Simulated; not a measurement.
**BeH₂+ (doublet): the correlation ladder at distance Be1–H2 = 1.130 Å, cc-pVQZ**

Aim: climb from Hartree-Fock through coupled cluster for BeH₂+ (doublet) at one geometry and basis, and see what each rung misses.

Method: cc-pVQZ, core rule «outside noble gas», up to 1 orbitals frozen; program: unnamed code, Gaussian basis.

To be run: UHF; CCSD(T) on ROHF; CCSD(T) on UHF; CCSDT on UHF; Full CI in the symmetry of the determinant.

42 further runs of the same task are left out: 39 that didn't finish, 3 set aside as unsound or not needed. Runs told in other sessions of the task aren't counted.

## (1) The system

The geometry derives from a PBE0/def2-TZVP stationary point (not a proven minimum). One bond is set to the value named and the two fragments are kept rigid.

3 atoms, charge 1, spin multiplicity 2.

Atoms are counted from 1 here; the program's logs count them from 0.

Bond lengths: Be1–H2 1.130 Å, Be1–H3 1.411 Å. Angles: H2–Be1–H3 81.3°.

In the tables R marks a restricted open-shell determinant and U an unrestricted one; energies count from the table's Hartree-Fock row.

## (2) UHF

File in.yaml:

```yaml
crystal:
  periodic: [false, false, false]
  atoms:
    - {symbol: Be, position_ang: [0.000000, -0.176213, -0.016749]}
    - {symbol: H, position_ang: [0.000000, 0.681060, -0.752944]}
    - {symbol: H, position_ang: [0.000000, 0.894490, 0.902696]}
basis:
  gaussian: {orbitals: cc-pVQZ}
total_charge: 1
magnetization: {spin_polarized: true, initial_magnetization: 1}
hamiltonian: {xc: hf}
output: {orbitals: {seedname: orbitals}}
```

Started as:

```
> dft run in.yaml --threads 1 --pin off --events-out ev --progress --plain --max-ram 2393MiB
```

Standard output:

```text
Functional definition: HF
  name "HF"
  cite "Fock, Z. Phys. 61, 126 (1930) doi:10.1007/BF01340294"
  parent pbe
  exchange = exact_x
  correlation = 0
318 factors; their error is unknown
mean field evaluation 1: about -417.0681 eV, gradient 8.1e0 eV
mean field evaluation 2: about -417.6233 eV, gradient 2.5e0 eV
mean field evaluation 4: about -417.7162 eV, gradient 2.3e-1 eV
mean field evaluation 8: about -417.7192 eV, gradient 2.8e-2 eV
mean field -417.71567695 eV, -15.3507679901 hartree, gradient 2.2e-5 eV, S^2 0.766667; 0 other end points of the search recorded, 0 dependent functions left out
reference -417.71567695 eV, -15.3507679901 hartree; 3, 2 occupied and 112, 113 virtual orbitals, 318 factors
Total energy: -417.71567695 eV, -15.3507679901 hartree
```

Run time: 0.3 s. Hardware: 1 thread of Arm Neoverse V1, shared host.

From the report: ⟨S²⟩ of the determinant 0.767 (pure doublet: 0.75).

## (3) CCSD(T) on ROHF

in.yaml: that of step 2 with these lines changed.

```diff
@@ -9,4 +9,4 @@
 total_charge: 1
-magnetization: {spin_polarized: true, initial_magnetization: 1}
-hamiltonian: {xc: hf}
-output: {orbitals: {seedname: orbitals}}
+magnetization: {spin_polarized: false, initial_magnetization: 1}
+correlation: {method: ccsd_t, electrons: outside_noble_gas}
+output: {forces: true}
```

The command is unchanged.

Standard output (excerpt; [...] marks lines left out):

```text
Functional definition: HF
  name "HF"
  cite "Fock, Z. Phys. 61, 126 (1930) doi:10.1007/BF01340294"
  parent pbe
[...]
674 factors; integrals over basis functions are off by at most 1.6e-3 eV
[...]
mean field -417.56712588 eV, -15.3453088389 hartree, gradient 2.6e-6 eV, S^2 0.750000; 0 other end points of the search recorded, 0 dependent functions left out
[...]
1 core orbitals not correlated: weight in the atoms' cores, before any rotation towards them, 1.000 or more for the frozen orbitals, at most 0.000 for the correlated occupied ones
reference -417.56712588 eV, -15.3453088389 hartree; 2, 1 occupied and 112, 113 virtual orbitals, 674 factors
second order -1.14204352 eV of doubles, -0.08186801 eV of singles
cycle   1  -1.40968608 eV  change   -1.8e-1 eV  update   4.0e-2
[...]
cycle  13  -1.53413501 eV  change    1.3e-6 eV  update   7.6e-7
perturbative correction -0.01768369 eV, -0.0006498636 hartree
[...]
Total energy: -419.11894458 eV, -15.4023371242 hartree
Atom 0 at     0.000000    -0.176213    -0.016749 Å, force    -0.000000    -4.396338     3.261867 eV/Å
Atom 1 at     0.000000     0.681060    -0.752944 Å, force     0.000000     4.112140    -3.403733 eV/Å
Atom 2 at     0.000000     0.894490     0.902696 Å, force    -0.000000     0.284198     0.141866 eV/Å
Dipole moment:     0.000000    -0.564500     0.136770 e Å
```

Run time: 41 s. Hardware: 1 thread of Arm Neoverse V1, shared host; peak memory 1.6 GiB.

From the report: correlation -1.5518 eV; T1 0.044; largest double amplitude 0.04.

## (4) CCSD(T) on UHF

in.yaml: that of step 3 with these lines changed.

```diff
@@ -9,3 +9,3 @@
 total_charge: 1
-magnetization: {spin_polarized: false, initial_magnetization: 1}
+magnetization: {spin_polarized: true, initial_magnetization: 1}
 correlation: {method: ccsd_t, electrons: outside_noble_gas}
```

Same command.

Standard output (excerpt; [...] marks lines left out):

```text
Functional definition: HF
  name "HF"
  cite "Fock, Z. Phys. 61, 126 (1930) doi:10.1007/BF01340294"
  parent pbe
[...]
674 factors; integrals over basis functions are off by at most 1.6e-3 eV
[...]
mean field -417.71568130 eV, -15.3507681498 hartree, gradient 4.7e-6 eV, S^2 0.766667; 0 other end points of the search recorded, 0 dependent functions left out
1 core orbitals not correlated: weight in the atoms' cores, before any rotation towards them, 1.000 or more for the frozen orbitals, at most 0.000 for the correlated occupied ones
reference -417.71568130 eV, -15.3507681498 hartree; 2, 1 occupied and 112, 113 virtual orbitals, 674 factors
second order -1.08630158 eV of doubles, -0.00000000 eV of singles
cycle   1  -1.26776099 eV  change   -1.8e-1 eV  update   3.7e-2
[...]
cycle  13  -1.38958480 eV  change    1.3e-6 eV  update   5.8e-7
perturbative correction -0.01446095 eV, -0.0005314303 hartree
[...]
Total energy: -419.11972705 eV, -15.4023658794 hartree
Atom 0 at     0.000000    -0.176213    -0.016749 Å, force    -0.000000    -4.394629     3.262058 eV/Å
Atom 1 at     0.000000     0.681060    -0.752944 Å, force     0.000000     4.111155    -3.404987 eV/Å
Atom 2 at     0.000000     0.894490     0.902696 Å, force    -0.000000     0.283474     0.142928 eV/Å
Dipole moment:     0.000000    -0.564439     0.136688 e Å
```

Wall time 38 s (1 thread of Arm Neoverse V1, shared host); peak memory 1.6 GiB.

From the report: ⟨S²⟩ of the determinant 0.767 (pure doublet: 0.75); correlation -1.4040 eV; T1 0.020; largest double amplitude 0.04.

## (5) CCSDT on UHF

in.yaml: that of step 4 with these lines changed.

```diff
@@ -10,3 +10,2 @@
 magnetization: {spin_polarized: true, initial_magnetization: 1}
-correlation: {method: ccsd_t, electrons: outside_noble_gas}
-output: {forces: true}
+correlation: {method: ccsdt, electrons: outside_noble_gas}
```

The command is unchanged.

Standard output:

```text
Functional definition: HF
  name "HF"
  cite "Fock, Z. Phys. 61, 126 (1930) doi:10.1007/BF01340294"
  parent pbe
  exchange = exact_x
  correlation = 0
1383 factors; integrals over basis functions are off by at most 2.4e-7 eV
mean field evaluation 1: about -417.0643 eV, gradient 8.1e0 eV
mean field evaluation 2: about -417.0644 eV, gradient 8.1e0 eV
mean field evaluation 4: about -417.7064 eV, gradient 5.4e-1 eV
mean field evaluation 8: about -417.7157 eV, gradient 1.1e-2 eV
mean field evaluation 16: about -417.7157 eV, gradient 5.1e-6 eV
mean field -417.71568126 eV, -15.3507681484 hartree, gradient 5.1e-6 eV, S^2 0.766667; 0 other end points of the search recorded, 0 dependent functions left out
1 core orbitals not correlated: weight in the atoms' cores, before any rotation towards them, 1.000 or more for the frozen orbitals, at most 0.000 for the correlated occupied ones
reference -417.71568126 eV, -15.3507681484 hartree; 2, 1 occupied and 112, 113 virtual orbitals, 1383 factors
Error: with its amplitudes the run needs 2.50 GiB of memory by its plan, which may be too low or too high, and 2.33 GiB are given
refused for memory
```

Run time: 6 s. Hardware: 1 thread of Arm Neoverse V1, shared host.

The run was refused for memory; it gives no energy for the table.

## (6) Full CI in the symmetry of the determinant

File in.yaml:

```yaml
crystal:
  periodic: [false, false, false]
  atoms:
    - {symbol: Be, position_ang: [0.000000, -0.176213, -0.016749]}
    - {symbol: H, position_ang: [0.000000, 0.681060, -0.752944]}
    - {symbol: H, position_ang: [0.000000, 0.894490, 0.902696]}
basis:
  gaussian: {orbitals: cc-pVQZ, occupation: {up: {"A'": 3}, down: {"A'": 2}}}
total_charge: 1
magnetization: {spin_polarized: false, initial_magnetization: 1}
correlation: {method: fci, electrons: outside_noble_gas}
```

Launched as before.

Standard output:

```text
Functional definition: HF
  name "HF"
  cite "Fock, Z. Phys. 61, 126 (1930) doi:10.1007/BF01340294"
  parent pbe
  exchange = exact_x
  correlation = 0
the irreps are read with x along [0.000, 1.000, 0.000], y along [0.000, 0.000, 1.000] and z along [1.000, 0.000, 0.000] of the geometry given
1383 factors; integrals over basis functions are off by at most 2.4e-7 eV
mean field evaluation 1: about -417.1092 eV, gradient 9.0e0 eV
mean field evaluation 2: about -417.5625 eV, gradient 5.5e-1 eV
mean field evaluation 4: about -417.5671 eV, gradient 1.5e-2 eV
mean field evaluation 8: about -417.5671 eV, gradient 2.1e-6 eV
mean field -417.56712583 eV, -15.3453088370 hartree, gradient 2.0e-6 eV, S^2 0.750000; 0 other end points of the search recorded, 0 dependent functions left out
mean field evaluation 16: about -417.7157 eV, gradient 1.1e-2 eV
1 core orbitals not correlated: weight in the atoms' cores, before any rotation towards them, 1.000 or more for the frozen orbitals, at most 0.000 for the correlated occupied ones
reference -417.56712583 eV, -15.3453088370 hartree; 2, 1 occupied and 112, 113 virtual orbitals, 1383 factors
Error: with vectors over 375994 determinants and the model space of their search the run needs 3.04 GiB of the host's memory, and 2.33 GiB are given
refused for memory
```

Run time: 7 s. Hardware: 1 thread of Arm Neoverse V1, shared host; peak memory 0.65 GiB.

The run was refused for memory; it gives no energy for the table.

## (7) Misses and costs

No level here is safe as a reference; RCCSD(T) serves as a yardstick only. Rows without a time are mean-field rows or come out of runs for another level: lower rungs of the coupled-cluster runs, or the Hartree-Fock search. The times of RCCSD(T), UCCSD(T) include forces.

| method | energy from the lowest ROHF (kJ/mol) | from RCCSD(T) (kJ/mol) | time |
| --- | --- | --- | --- |
| ROHF | 0.0 | +149.7 |  |
| UHF | -14.3 | +135.4 |  |
| RMP2 | -118.1 | +31.6 |  |
| UMP2 | -119.1 | +30.6 |  |
| RCCSD | -148.0 | +1.7 |  |
| UCCSD | -148.4 | +1.3 |  |
| RCCSD(T) | -149.7 | 0 | 41 s |
| UCCSD(T) | -149.8 | -0.1 | 38 s |

## (8) What came out

```
                    quantity         value
RCCSD(T) from the ROHF energy    -1.5518 eV
          RMP2 from RCCSD(T)  +31.6 kJ/mol
          UMP2 from RCCSD(T)  +30.6 kJ/mol
         RCCSD from RCCSD(T)   +1.7 kJ/mol
      UCCSD(T) from RCCSD(T)   -0.1 kJ/mol
               T1 diagnostic         0.044
```

What this shows: UCCSD(T) lands -0.1 kJ/mol from the yardstick (0.1 % of the correlation energy).
